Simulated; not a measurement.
LaPb2: the effect of target pressure

Crystal: LaPb2.

```
CELL_PARAMETERS angstrom
-2.06634 2.06634 5.63845
2.06634 -2.06634 5.63845
2.06634 2.06634 -5.63845
ATOMIC_POSITIONS crystal
Pb 0.68639 0.68639 0.00000
Pb 0.31361 0.31361 0.00000
La 0.00000 0.00000 0.00000
```

The cell comes from a database or a generator and needn't be the stable form of this composition.

Alike in all runs:

* Program: an electronic-structure code
* Task: relaxation of cell and atoms
* Functional: PBEsol
* Potentials or basis: built-in PAW
* Cutoff: 420 eV (not typed: the program's choice for these potentials)
* k mesh: 9 × 9 × 9
* Occupations: fermi-dirac, width 0.05 eV
* Spin: no spin polarisation

Each run relaxes the cell or the atoms first.

One run gave: relaxed volume 26.17 Å³/atom. Which target pressure did it use?
A. 10 GPa
B. 20 GPa
C. 30 GPa
D. 2 GPa
E. 0 GPa

A.

```tsv
target pressure	relaxed volume (Å³/atom)
0 GPa	30.18
2 GPa	29.09
5 GPa	27.81
10 GPa	26.17
20 GPa	23.95
30 GPa	22.40
```

Caveats: the plane-wave basis is chosen anew once the cell has moved, so the energies of steps on either side of that aren't comparable; the PAW data sets come from PBE, with cores solved anew for the run's functional, which leaves a small shift of forces and pressure; the volume moved by over 15 % (some runs).

Timing: 6 timed runs behind this (PBEsol cell relaxation; inputs of 3 atoms) needed 31 to 52 s of wall time each (median 36 s), on 2 threads of Arm Neoverse V2. Launch command: `dft run input.yaml --threads 2 --pin off --max-ram 5632MiB --backend cpu --events-out ev --progress --plain --runs-dir out`. The hosts were shared with other jobs. The program was a development build.
